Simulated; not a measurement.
# TlNiF3: symmetry broken, then relaxed

This session takes TlNiF3 and sets out to relax the cell, break the symmetry and see whether a relaxation comes back and disturb the structure and relax it again.

Program: an electronic-structure code. Level of theory: DFT PBE, scalar-relativistic, plane waves, PAW. These are calculated values, not measurements.

2 further runs of the same task are left out: 2 that didn't finish.

## Step 1: The system as given

The structure is cubic, space group Pm-3m (No. 221). Conventional cell: a = 4.087 Å, b = 4.087 Å, c = 4.087 Å, α = 90.00°, β = 90.00°, γ = 90.00°. Tl (site symmetry m-3m) is surrounded by 12 F at 2.89 Å. Ni (site symmetry m-3m) has 6 F at 2.04 Å as nearest neighbours. F (site symmetry 4/mmm) has 2 Ni at 2.04 Å and 4 Tl at 2.89 Å as nearest neighbours.

As a file:

```
CELL_PARAMETERS angstrom
4.08736 0.00000 0.00000
0.00000 4.08736 0.00000
0.00000 0.00000 4.08736
ATOMIC_POSITIONS crystal
Tl 0.50000 0.50000 0.50000
Ni 0.00000 0.00000 0.00000
F 0.50000 0.00000 0.00000
F 0.00000 0.50000 0.00000
F 0.00000 0.00000 0.50000
```

Source of the structure: the Materials Project (structure only).

## Step 2: A first look at the start

input.yaml

```yaml
crystal:
  lattice:
    - [4.0873575233, 0.0, 0.0]
    - [0.0, 4.0873575233, 0.0]
    - [0.0, 0.0, 4.0873575233]
  atoms:
    - { symbol: Tl, position: [0.5, 0.5, 0.5] }
    - { symbol: Ni, position: [0.0, 0.0, 0.0], spin: -2.0 }
    - { symbol: F, position: [0.5, 0.0, 0.0] }
    - { symbol: F, position: [0.0, 0.5, 0.0] }
    - { symbol: F, position: [0.0, 0.0, 0.5] }
basis:
  ecutwfc: 420
kpoints:
  mp_grid: { grid: [4, 4, 4] }
hamiltonian:
  xc: pbe
scf:
  occupations: { method: gaussian, width: 0.1 }
  lower_state_search: "off"
output:
  forces: true
  stress: true
  eigenvalues: true
  populations: true
magnetization:
  spin_polarized: true
```

Launch:

```bash
$ dft run input.yaml --threads 1 --pin off --max-ram 2560MiB --backend cpu --events-out ev --progress --plain --runs-dir out
```

Log (excerpt; [...] marks lines left out):

```text
[...]
SCF converged after 13 iterations
Magnetization: -2.0000 μB (25.0000 up, 27.0000 down)
Absolute magnetization: 2.0287 μB (∫|ρ↑−ρ↓|, with the PAW one-centre terms)
Spin contamination: 0.0016 ħ² per cell (⟨S²⟩ above its minimum at these occupations)
Per-site moments (μB) at R_I (Å): [(0.000783174644234385, 1.1922067665169538), (-1.6925889857301082, 0.8430174891806249), (-0.07971276680566568, 0.8430174891806249), (-0.07971276680566551, 0.8430174891806249), (-0.07971276680566539, 0.8430174891806249)]
Free energy (F): -19709.108673 eV
[...]
E sigma→0 (E₀):  -19709.108673 eV
Entropy (-TS):   -0.000000 eV (-0.000 meV/atom)
Fermi energy:    7.810046 eV
[...]
  atom   2  Ni     0.00000000    -0.00000000    -0.00000000
  atom   3  F      0.00000000    -0.00000000     0.00000000
  atom   4  F      0.00000000    -0.00000000    -0.00000000
  atom   5  F      0.00000000    -0.00000000     0.00000000
[...]
--- Stress (GPa, compression-positive) ---
        4.470532      -0.000000      -0.000000
        0.000000       4.470532       0.000000
       -0.000000       0.000000       4.470532
  P = ⅓ Tr σ = 4.4705 GPa (44.705 kbar)
--- Band table (eV; the first three rows and the last of 20) ---
[...]
--- Löwdin populations: 5 sites ---
  site symbol       q [e]    m [muB]
     0     Tl     12.5686     0.0025
     1     Ni     16.6514    -1.7091
     2      F      7.5522    -0.0967
     3      F      7.5522    -0.0967
     4      F      7.5522    -0.0967
  spilling = 0.002374 (of n_electrons = 52.000000)
```

Wall time 9.7 s (1 thread of Intel Xeon at 2.50GHz (Skylake/Cascade Lake), shared host); peak memory 0.37 GiB.

Site by site:

| atom | moment in the atom's sphere (μB) | Löwdin electrons |
| --- | --- | --- |
| Tl1 | 0.00 | 12.57 |
| Ni2 | -1.69 | 16.65 |
| F3 | -0.08 | 7.55 |
| F4 | -0.08 | 7.55 |
| F5 | -0.08 | 7.55 |

Read-out: pressure 4.5 GPa, largest force 0.00 eV/Å, gap on this mesh 0.68 eV. By this gap the next run takes a mesh of 8×8×8 and a smearing of 0.02 eV.

## Step 3: Relaxing cell and atoms

input.yaml

```yaml
crystal:
  lattice:
    - [4.0873575233, 0.0, 0.0]
    - [0.0, 4.0873575233, 0.0]
    - [0.0, 0.0, 4.0873575233]
  atoms:
    - { symbol: Tl, position: [0.5, 0.5, 0.5] }
    - { symbol: Ni, position: [0.0, 0.0, 0.0], spin: -1.86 }
    - { symbol: F, position: [0.5, 0.0, 0.0] }
    - { symbol: F, position: [0.0, 0.5, 0.0] }
    - { symbol: F, position: [0.0, 0.0, 0.5] }
basis:
  ecutwfc: 420
kpoints:
  mp_grid: { grid: [8, 8, 8] }
hamiltonian:
  xc: pbe
scf:
  occupations: { method: gaussian, width: 0.02 }
output:
  forces: true
  stress: true
  eigenvalues: true
  populations: true
magnetization:
  spin_polarized: true
relax:
  adjacent_minimum: "off"
  f_tol: 0.005
  max_steps: 80
  cell: { stress_tol: 0.05 }
```

Launch:

```bash
$ dft run input.yaml --threads 1 --pin off --max-ram 2560MiB --backend cpu --events-out ev --progress --plain --runs-dir out
```

Log:

```text
Warning: RAYON_NUM_THREADS=1 ignored (pool sized by the plan → 1); use --threads N
Engine: dft, x86_64-unknown-linux-gnu
Pseudopotentials: kind: paw
Pseudopotential: Tl, paw, valence charge 13, recommended cutoff 420 eV (normal), Tl.paw
Pseudopotential: Ni, paw, valence charge 18, recommended cutoff 420 eV (normal), Ni.paw
Pseudopotential: F, paw, valence charge 7, recommended cutoff 420 eV (normal), F.paw
Functional definition: PBE
  parameter kappa = 0.804
  parameter beta = 0.06672455060314922
  exchange = pbe_x(kappa = kappa, mu = beta*pi^2/3)
  correlation = pbe_c(beta = beta)
Crystal: 5 atoms, lattice volume = 68.285 Å³
Basis set: ecut = 420 eV, 1357 PW (Γ), exchange–correlation on 60×60×60 points (8 copies of the dense FFT grid, shifted against one another)
Bands: 33, of which v1, the nominal top of the filled ones, is band 26 counted from 1 (25 counted from 0)
Symmetry: 48 space group operations
Space group: Pm-3m (ITA 221), of the structure as read, at distance tolerance 4.1e-5 Å
Magnetic group: BNS 221.92 (UNI 1594), of the structure as read, at distance tolerance 4.1e-5 Å
k-points: 35 of 512
Non-local potential: Tl, projectors of the file, l = 0: 2, l = 1: 2, l = 2: 2, l = 3: 1
Non-local potential: Ni, projectors of the file, l = 0: 3, l = 1: 2, l = 2: 3, l = 3: 1
Non-local potential: F, projectors of the file, l = 0: 2, l = 1: 2, l = 2: 1
PAW form: soft (Blöchl's): semilocal exchange-correlation on the pseudo side does not see the compensation charge
PAW one-centre angular grid: Tl, 590 points (default); XC on 64 Gauss nodes
PAW one-centre angular grid: Ni, 590 points (default); XC on 64 Gauss nodes
PAW one-centre angular grid: F, 110 points (default); XC on 64 Gauss nodes
Initial density: superposition of atomic densities (chi_scale 0.1, normalization cell, long waves kept (reshape's long-wave potential 0.05 eV rms))
Starting moments: Σ|m| = 1.86 μB on 1 of 5 sites
Initial wavefunctions: pseudopotential atomic-orbital guess
Functional: x = pbe(κ = 0.804, μ = 0.2195149727645171), c = pbe(β = 0.06672455060314922)
SCF iter   1: F=—  HF=-19715.550683 eV  |F-HF|=—  |Δ(HF+E_count)|=         —  Δρ=2.20e-1 (↑2.20e-1 ↓1.18e-1)  dr2=5.93e1  dr2_m=2.43e0  M=-1.216 μB ∫|m|=1.222 μB  β_m=0.30  ethr=3.10e-3  ⟨swp⟩=6.5  Hψ=9332  notcnv=0
Mixer restart at iter 1: flushing history
preconditioner: auto → Kerker (q_TF=auto, 2.607 Å⁻¹)  [metal: Δε(μ)=0.013 eV  Ē_g=14.329 eV  σ=0.020 eV  W_gap=0.36  n_scr=18 (ndim 8)  ℏωp=29.8 eV  f_vac=0.000  D(μ)=2.15/eV (n_scr^D=18)]
spin=Collinear: Kerker preconditioning applied to the charge; magnetization (m = ρ↑ − ρ↓) channel mixes plain (no charge-response kernel on spin).
SCF iter   2: F=—  HF=-19710.358934 eV  |F-HF|=—  |Δ(HF+E_count)|=    5.19e0  Δρ=5.38e-2 (↑5.38e-2 ↓3.10e-2)  dr2=4.43e0  dr2_m=2.26e-1  M=-1.605 μB ∫|m|=1.617 μB  β_m=0.32  ethr=3.10e-3  ⟨swp⟩=3.7  Hψ=5950  notcnv=0  defer=156
preconditioner: auto → Resta (q_TF=auto, 2.607 Å⁻¹)  ε∞=5.1  [insulator: Δε(μ)=0.036 eV  Ē_g=14.685 eV  σ=0.020 eV  W_gap=0.74  n_scr=18 (ndim 8)  ℏωp=29.8 eV  f_vac=0.000  D(μ)=1.04/eV (n_scr^D=6)  ε∞_Penn≈5.1]
spin=Collinear: Resta preconditioning applied to the charge; magnetization (m = ρ↑ − ρ↓) channel mixes plain (no charge-response kernel on spin).
SCF iter   3: F=—  HF=-19709.444499 eV  |F-HF|=—  |Δ(HF+E_count)|=   9.14e-1  Δρ=3.37e-2 (↑3.37e-2 ↓2.18e-2)  dr2=1.55e0  dr2_m=1.43e-1  M=-1.722 μB ∫|m|=1.737 μB  β_m=0.55  ethr=3.10e-3  ⟨swp⟩=2.8  Hψ=4471  notcnv=0  defer=154
SCF iter   4: F=—  HF=-19709.085726 eV  |F-HF|=—  |Δ(HF+E_count)|=   3.59e-1  Δρ=2.93e-2 (↑2.93e-2 ↓9.02e-3)  dr2=2.79e-1  dr2_m=1.75e-1  M=-2.000 μB ∫|m|=2.024 μB  β_m=0.63  ethr=2.98e-3  ⟨swp⟩=2.2  Hψ=4514  notcnv=0  defer=151
SCF iter   5: F=—  HF=-19709.131238 eV  |F-HF|=—  |Δ(HF+E_count)|=         —  Δρ=1.55e-2 (↑1.55e-2 ↓4.83e-3)  dr2=1.61e-1  dr2_m=3.30e-2  M=-2.000 μB ∫|m|=2.032 μB  β_m=0.63  ethr=5.36e-4  ⟨swp⟩=2.1  Hψ=3630  notcnv=0  defer=148
Mixer restart at iter 5: flushing history
SCF iter   6: F=—  HF=-19709.130241 eV  |F-HF|=—  |Δ(HF+E_count)|=   9.98e-4  Δρ=6.02e-3 (↑3.62e-3 ↓6.02e-3)  dr2=2.86e-2  dr2_m=3.09e-3  M=-2.000 μB ∫|m|=2.029 μB  β_m=0.60  ethr=3.10e-4  ⟨swp⟩=2.7  Hψ=4583  notcnv=0  defer=148
SCF iter   7: F=—  HF=-19709.116026 eV  |F-HF|=—  |Δ(HF+E_count)|=   1.42e-2  Δρ=4.35e-3 (↑4.35e-3 ↓1.19e-3)  dr2=1.79e-2  dr2_m=2.00e-3  M=-2.000 μB ∫|m|=2.031 μB  β_m=0.62  ethr=5.50e-5  ⟨swp⟩=2.5  Hψ=5161  notcnv=0  defer=147
SCF iter   8: F=—  HF=-19709.111920 eV  |F-HF|=—  |Δ(HF+E_count)|=   4.11e-3  Δρ=9.50e-4 (↑8.99e-4 ↓9.50e-4)  dr2=1.92e-3  dr2_m=8.78e-5  M=-2.000 μB ∫|m|=2.030 μB  β_m=0.62  ethr=3.43e-5  ⟨swp⟩=2.0  Hψ=3035  notcnv=0  defer=147
SCF iter   9: F=—  HF=-19709.111403 eV  |F-HF|=—  |Δ(HF+E_count)|=   5.17e-4  Δρ=3.60e-4 (↑3.60e-4 ↓2.64e-4)  dr2=3.45e-4  dr2_m=5.57e-6  M=-2.000 μB ∫|m|=2.030 μB  β_m=0.81  ethr=3.70e-6  ⟨swp⟩=2.0  Hψ=3863  notcnv=0  defer=146
SCF iter  10: F=—  HF=-19709.111384 eV  |F-HF|=—  |Δ(HF+E_count)|=   1.91e-5  Δρ=7.61e-5 (↑7.61e-5 ↓7.16e-5)  dr2=2.88e-5  dr2_m=3.17e-7  M=-2.000 μB ∫|m|=2.030 μB  β_m=0.87  ethr=6.64e-7  ⟨swp⟩=2.7  Hψ=3613  notcnv=0  defer=146
SCF iter  11: F=—  HF=-19709.110563 eV  |F-HF|=—  |Δ(HF+E_count)|=   8.21e-4  Δρ=4.47e-5 (↑2.75e-5 ↓4.47e-5)  dr2=2.35e-6  dr2_m=9.83e-8  M=-2.000 μB ∫|m|=2.030 μB  β_m=0.94  ethr=5.54e-8  ⟨swp⟩=2.0  Hψ=3974  notcnv=0  defer=146
SCF iter  12: F=—  HF=-19709.110563 eV  |F-HF|=—  |Δ(HF+E_count)|=   1.70e-7  Δρ=1.13e-5 (↑1.13e-5 ↓9.24e-6)  dr2=1.46e-7  dr2_m=4.59e-9  M=-2.000 μB ∫|m|=2.030 μB  β_m=0.87  ethr=4.52e-9  ⟨swp⟩=2.0  Hψ=3291  notcnv=0  defer=146
SCF iter  13: F=-19709.110563 eV  HF=-19709.110563 eV  |F-HF|=1.58e-9  |Δ(HF+E_count)|=   2.24e-8  Δρ=3.17e-6 (↑1.93e-6 ↓3.17e-6)  dr2=7.24e-9  dr2_m=7.75e-10  M=-2.000 μB ∫|m|=2.030 μB  ethr=1.92e-10  ⟨swp⟩=8.3  Hψ=9248  notcnv=0
SCF 1 converged in 13 iterations: F = -19709.110563 eV  dr2 = 7.24e-9
relax step   1: F+E_penalty+E_count = -19709.11056282 eV  Δ(F+E_penalty+E_count) = +0.000e0 eV  max|allowed force component| = 1.349e-29 eV/Å  Δτ_max = 0.0000 Å  P = +4.454 GPa  Ω = 68.285 Å³  (13 SCF iters, dr2 threshold 1.00e-7 eV, accepted)
[... from here on, the SCF cycles and remarks between the steps are left out ...]
relax step   2: F+E_penalty+E_count = -19709.14299443 eV  Δ(F+E_penalty+E_count) = -3.243e-2 eV  max|allowed force component| = 1.894e-29 eV/Å  Δτ_max = 0.0000 Å  P = +1.269 GPa  Ω = 70.584 Å³  energy of the carried Pulay correction = -8.028e-3 eV  (7 SCF iters, dr2 threshold 5.00e-7 eV, accepted)
relax step   3: F+E_penalty+E_count = -19709.14370310 eV  Δ(F+E_penalty+E_count) = -7.087e-4 eV  max|allowed force component| = 1.690e-29 eV/Å  Δτ_max = 0.0000 Å  P = +0.074 GPa  Ω = 71.543 Å³  energy of the carried Pulay correction = -1.130e-2 eV  (6 SCF iters, dr2 threshold 5.00e-7 eV, accepted)
relax step   4: F+E_penalty+E_count = -19709.14351228 eV  Δ(F+E_penalty+E_count) = +1.908e-4 eV  max|allowed force component| = 2.535e-29 eV/Å  Δτ_max = 0.0000 Å  P = +0.001 GPa  Ω = 71.604 Å³  energy of the carried Pulay correction = -1.150e-2 eV  (6 SCF iters, dr2 threshold 1.38e-8 eV, accepted)
relax step   5: F+E_penalty+E_count = -19709.15890764 eV  Δ(F+E_penalty+E_count) = -1.540e-2 eV  max|allowed force component| = 2.719e-29 eV/Å  Δτ_max = 0.0000 Å  P = +0.390 GPa  Ω = 71.604 Å³  stress off target by 3.90e-1 GPa  SCF on the basis re-selected at this cell (its energy is not comparable with the rows above)  (11 SCF iters)
relax step   6: F+E_penalty+E_count = -19709.15823731 eV  Δ(F+E_penalty+E_count) = +6.703e-4 eV  max|allowed force component| = 1.867e-30 eV/Å  Δτ_max = 0.0000 Å  P = +0.039 GPa  Ω = 71.926 Å³  energy of the carried Pulay correction = -1.100e-3 eV  (6 SCF iters, dr2 threshold 3.80e-7 eV, accepted)
relax step   7: F+E_penalty+E_count = -19709.15937142 eV  Δ(F+E_penalty+E_count) = -1.134e-3 eV  max|allowed force component| = 4.589e-30 eV/Å  Δτ_max = 0.0000 Å  P = +0.052 GPa  Ω = 71.926 Å³  stress off target by 5.16e-2 GPa  SCF on the basis re-selected at this cell (its energy is not comparable with the rows above)  (8 SCF iters)
relax step   8: F+E_penalty+E_count = -19709.15922549 eV  Δ(F+E_penalty+E_count) = +1.459e-4 eV  max|allowed force component| = 3.802e-29 eV/Å  Δτ_max = 0.0000 Å  P = +0.003 GPa  Ω = 71.971 Å³  energy of the carried Pulay correction = -1.538e-4 eV  (6 SCF iters, dr2 threshold 6.65e-9 eV, accepted)
relax step   9: F+E_penalty+E_count = -19709.15941798 eV  Δ(F+E_penalty+E_count) = -1.925e-4 eV  max|allowed force component| = 3.272e-29 eV/Å  Δτ_max = 0.0000 Å  P = +0.004 GPa  Ω = 71.971 Å³  stress off target by 4.40e-3 GPa  SCF on the basis re-selected at this cell (its energy is not comparable with the rows above)  (6 SCF iters)
basis re-selected at this cell: Δ(F+E_penalty+E_count) = -1.925e-4 eV, ΔP = +0.001 GPa vs the last step (what re-selecting the basis moved, of the pressure what is left beyond the Pulay correction that the steps carried, after the strain that the cell walked since its last selection, with what the two solves' SCF thresholds leave and, on support functions, any second-order correction that the steps lacked; it is no measure of the basis error at this ecutwfc). This SCF's stress stands 4.40e-3 GPa from its target on what of the cell is left free (relax.cell.stress_tol is 5.00e-2 GPa) and its largest allowed force component is 3.27e-29 eV/Å (relax.f_tol is 5.00e-3 eV/Å): within both
SCF converged after 6 iterations
Magnetization: -2.0000 μB (25.0000 up, 27.0000 down)
Absolute magnetization: 2.0289 μB (∫|ρ↑−ρ↓|, with the PAW one-centre terms)
Spin contamination: 0.0016 ħ² per cell (⟨S²⟩ above its minimum at these occupations)
Per-site moments (μB) at R_I (Å): [(0.0007371662064992133, 1.2132827262698063), (-1.6990815092810707, 0.8579204432418818), (-0.07877389462805677, 0.8579204432418818), (-0.07877389462805742, 0.8579204432418818), (-0.07877389462805734, 0.8579204432418818)]
Free energy (F): -19709.159418 eV
Harris-Foulkes:  -19709.159418 eV  (|F-HF|=7.28e-12)
Internal energy: -19709.159418 eV  (E = F + TS)
E sigma→0 (E₀):  -19709.159418 eV
Fermi energy:    6.971828 eV
--- Per-component energies (eV) ---
  E_band       = -546.618345
  E_kinetic    = 1222.043666
  E_local      = -7400.940786  (includes V_loc(G=0)·N_el)
  E_nonlocal   = 1183.144024
  E_hartree    = 2999.509574
  E_xc         = -551.511030
  E_vxc        = -553.085240  (∫ρ·V_xc dr)
  E_paw        = -12396.246271  (= ΣΔE_a)
  E_vpaw       = -996.806201  (= ΣTr[D̂ρ^β])
  E_aug_tail   = 0.007087  (compensation charges beyond the density's cutoff)
  E_ewald      = -4765.165682
  E_smearing   = -0.000000  (= −TS)
  E_closure    = 0.000000  (closes the sum)
  Σ components = -19709.159418   (vs F -19709.159418, Δ=0.00e0)
--- Forces (eV/Å), atoms counted from 1 ---
  atom   1  Tl     0.00000000     0.00000000    -0.00000000
  atom   2  Ni     0.00000000    -0.00000000     0.00000000
  atom   3  F      0.00000000     0.00000000    -0.00000000
  atom   4  F      0.00000000     0.00000000     0.00000000
  atom   5  F     -0.00000000    -0.00000000    -0.00000000
  max |Σ_I F_I| component: 4.67e-29 eV/Å
--- Stress (GPa, compression-positive) ---
        0.004404       0.000000       0.000000
        0.000000       0.004404      -0.000000
        0.000000      -0.000000       0.004404
  P = ⅓ Tr σ = 0.0044 GPa (0.044 kbar)
--- Band table (eV; the first three rows and the last of 70) ---
  k-point 0 ↑: bands = ["-95.4081", "-55.8318", "-55.8318", "-55.8318", "-15.5972", "-15.0554", "-15.0554", "-2.3910", "-2.3910", "-2.3114", "-2.3114", "-2.3114", "1.8872", "1.8872", "1.8872", "3.1937", "3.7650", "3.7650", "3.7650", "3.8189", "3.8189", "3.8189", "5.7745", "5.7745", "5.7745", "7.3231", "7.3231", "12.3346", "14.6116", "14.6116", "14.6116", "17.7746", "17.7746"]
[... 3 lines left out ...]
--- Relaxed structure (6 steps of the walk, 6 accepted, 3 SCFs on fresh bases) ---
  F+E_penalty+E_count = -19709.15941798 eV   max|allowed force component| = 3.272e-29 eV/Å   (the final SCF, on the basis selected at the relaxed cell)
  cell:  # Å, volume = 71.9713 Å³
    - [4.15961427026367, 2.16667118743564e-34, -3.5308715647099327e-34]
    - [8.827178911774825e-35, 4.15961427026367, 0.0]
    - [-2.888894916580854e-34, 0.0, 4.15961427026367]
  atoms:
    - { symbol: Tl, position: [0.49999999999999994, 0.49999999999999994, 0.49999999999999994] }
    - { symbol: Ni, position: [5.889899319322142e-36, 3.926599544207393e-37, 4.908249428915568e-38] }
    - { symbol: F, position: [0.49999999999999994, -9.816498826904178e-38, 5.3990743789496025e-37] }
    - { symbol: F, position: [-5.8898993231713403e-36, 0.49999999999999994, 5.399074378521024e-37] }
    - { symbol: F, position: [-3.926599549097997e-36, -9.816498872080306e-38, 0.49999999999999994] }
--- Löwdin populations: 5 sites ---
  site symbol       q [e]    m [muB]
     0     Tl     12.5489     0.0025
     1     Ni     16.6487    -1.7162
     2      F      7.5594    -0.0943
     3      F      7.5594    -0.0943
     4      F      7.5594    -0.0943
  spilling = 0.002388 (of n_electrons = 52.000000)
```

Wall time 3.3 min (1 thread of Intel Xeon at 2.50GHz (Skylake/Cascade Lake), shared host); peak memory 0.48 GiB.

Relaxation path:

| step | E - E(step 1) (eV/cell) | largest force component (eV/Å) | pressure (GPa) | volume (Å³) |
| --- | --- | --- | --- | --- |
| 1 | 0.0000 | 0.0000 | 4.45 | 68.29 |
| 2 | -0.0324 | 0.0000 | 1.27 | 70.58 |
| 3 | -0.0331 | 0.0000 | 0.07 | 71.54 |
| 4 | -0.0329 | 0.0000 | 0.00 | 71.60 |
| 5 | -0.0483 | 0.0000 | 0.39 | 71.60 |
| 6 | -0.0477 | 0.0000 | 0.04 | 71.93 |
| 7 | -0.0488 | 0.0000 | 0.05 | 71.93 |
| 8 | -0.0487 | 0.0000 | 0.00 | 71.97 |
| 9 | -0.0489 | 0.0000 | 0.00 | 71.97 |

Step 1 is the start. Steps 5, 7, 9 each repeat the geometry before them on a plane-wave basis chosen anew, so the energy can jump there without any move.

|  | before | after | change |
| --- | --- | --- | --- |
| a (Å) | 4.087 | 4.160 | +1.8 % |
| b (Å) | 4.087 | 4.160 | +1.8 % |
| c (Å) | 4.087 | 4.160 | +1.8 % |
| volume (Å³/atom) | 13.66 | 14.39 | +5.4 % |
| shortest distance (Å) | 2.044 | 2.080 | +1.8 % |
| space group (0.01 Å) | Pm-3m | Pm-3m | same |

The run keeps the 48 symmetry operations of the start, so it could not have lowered the symmetry.

By site:

| atom | moment in the atom's sphere (μB) | Löwdin electrons |
| --- | --- | --- |
| Tl1 | 0.00 | 12.55 |
| Ni2 | -1.70 | 16.65 |
| F3 | -0.08 | 7.56 |
| F4 | -0.08 | 7.56 |
| F5 | -0.08 | 7.56 |

[end of part 1 of 3]
